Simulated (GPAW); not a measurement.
A run of GPAW 26.7.0 is set up as follows.

run.py

```python
from ase import Atoms
from ase.calculators.mixing import SumCalculator
from ase.filters import FrechetCellFilter
from ase.io import write
from ase.optimize import BFGS
from dftd3.ase import DFTD3
from gpaw import GPAW, PW, setup_paths

setup_paths.insert(0, '.')

atoms = Atoms(['Te', 'Sn', 'Sn', 'Sn'],
              cell=[[4.865622, 0.0, 0.0],
                    [0.0, 4.865622, 0.0],
                    [0.0, 0.0, 4.865622]],
              scaled_positions=[[0.0, 0.0, 0.0],
                                [0.0, 0.5, 0.5],
                                [0.5, 0.0, 0.5],
                                [0.5, 0.5, 0.0]],
              pbc=True)

calc = GPAW(mode=PW(600),
            xc='PBEsol',
            kpts={'size': (6, 6, 6), 'gamma': True},
            occupations={'name': 'fermi-dirac', 'width': 0.05},
            nbands=38,
            convergence={'density': 1e-05, 'forces': 0.0001},
            maxiter=150,
            txt='gpaw.txt')
atoms.calc = SumCalculator([calc, DFTD3(method='pbesol', damping='d3bj')])
opt = BFGS(FrechetCellFilter(atoms), trajectory='relax.traj', logfile='-')
done = opt.run(fmax=0.02, steps=60)
calc.write('gs.gpw')
write('result.traj', atoms)
print('Converged:', done)
print('Cell:', atoms.cell.cellpar().round(4))
print('Volume:', round(atoms.get_volume(), 4))
print(atoms.get_scaled_positions().round(5))
```

Potentials or basis: PAW data sets generated in the run's folder for this functional, pw.

The run is started by

```bash
$ gpaw-setup -f PBEsol Sn Te
$ OMP_NUM_THREADS=1 python run.py
```

(1) Predict the dispersion energy per atom.

(2) What does it give for the relaxed volume?

(3) Estimate the relaxed cell.

## Answers

(1) -0.440 eV.

(2) 25.88 Å³/atom.

(3) a = 4.695 Å, b = 4.695 Å, c = 4.695 Å, α = 90.00°, β = 90.00°, γ = 90.00°.

Caveat: the real-space grid changes only in steps as the cell moves; pairwise dispersion overbinds metals, which lowers pressure and volume.

Cost: the PBEsol+D3(BJ) cell relaxation behind this (4 atoms in its input) needed 2.6 min on one thread of Arm Neoverse V2. The host was shared with other jobs, which can slow a run.
